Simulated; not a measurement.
# BIr: the effect of functional

The system is BIr.

```
CELL_PARAMETERS angstrom
3.10177 0.00000 0.00000
-1.55089 2.68621 0.00000
0.00000 0.00000 2.75599
ATOMIC_POSITIONS crystal
Ir 0.66667 0.33333 0.00000
B 0.00000 0.00000 0.50000
```

The cell comes from a database or a generator and needn't be the stable form of this composition.

The cell isn't the ideal one: volume scaled by 1.06.

Alike in all runs:

| Quantity | Value |
| --- | --- |
| Program | unnamed code |
| Task | single point |
| Potentials or basis | all-electron LAPW, scalar-relativistic |
| Basis error allowed | 0.001 eV/atom |
| k mesh | 10 × 10 × 10 |
| Occupations | fermi-dirac, width 0.05 eV |
| Spin | no spin polarisation |

| functional | cutoff | pressure (GPa) |
| --- | --- | --- |
| LDA | 285 eV (chosen from the basis error) | -26.0 |
| PBEsol | 284 eV (chosen from the basis error) | -21.3 |
| r2SCAN | 284 eV (chosen from the basis error) | ? |

Question: What does the run with functional r2SCAN give?

Answer: Pressure -18.4 GPa.

Wall time of the runs with 2 atoms in the input: LDA single point, 23 s; PBEsol single point, 24 s; r2SCAN single point, 27 s. They ran on one thread of Intel Xeon Platinum 8259CL (Skylake/Cascade Lake). This isn't a like-for-like benchmark. The hosts were shared, and the program was a development build.
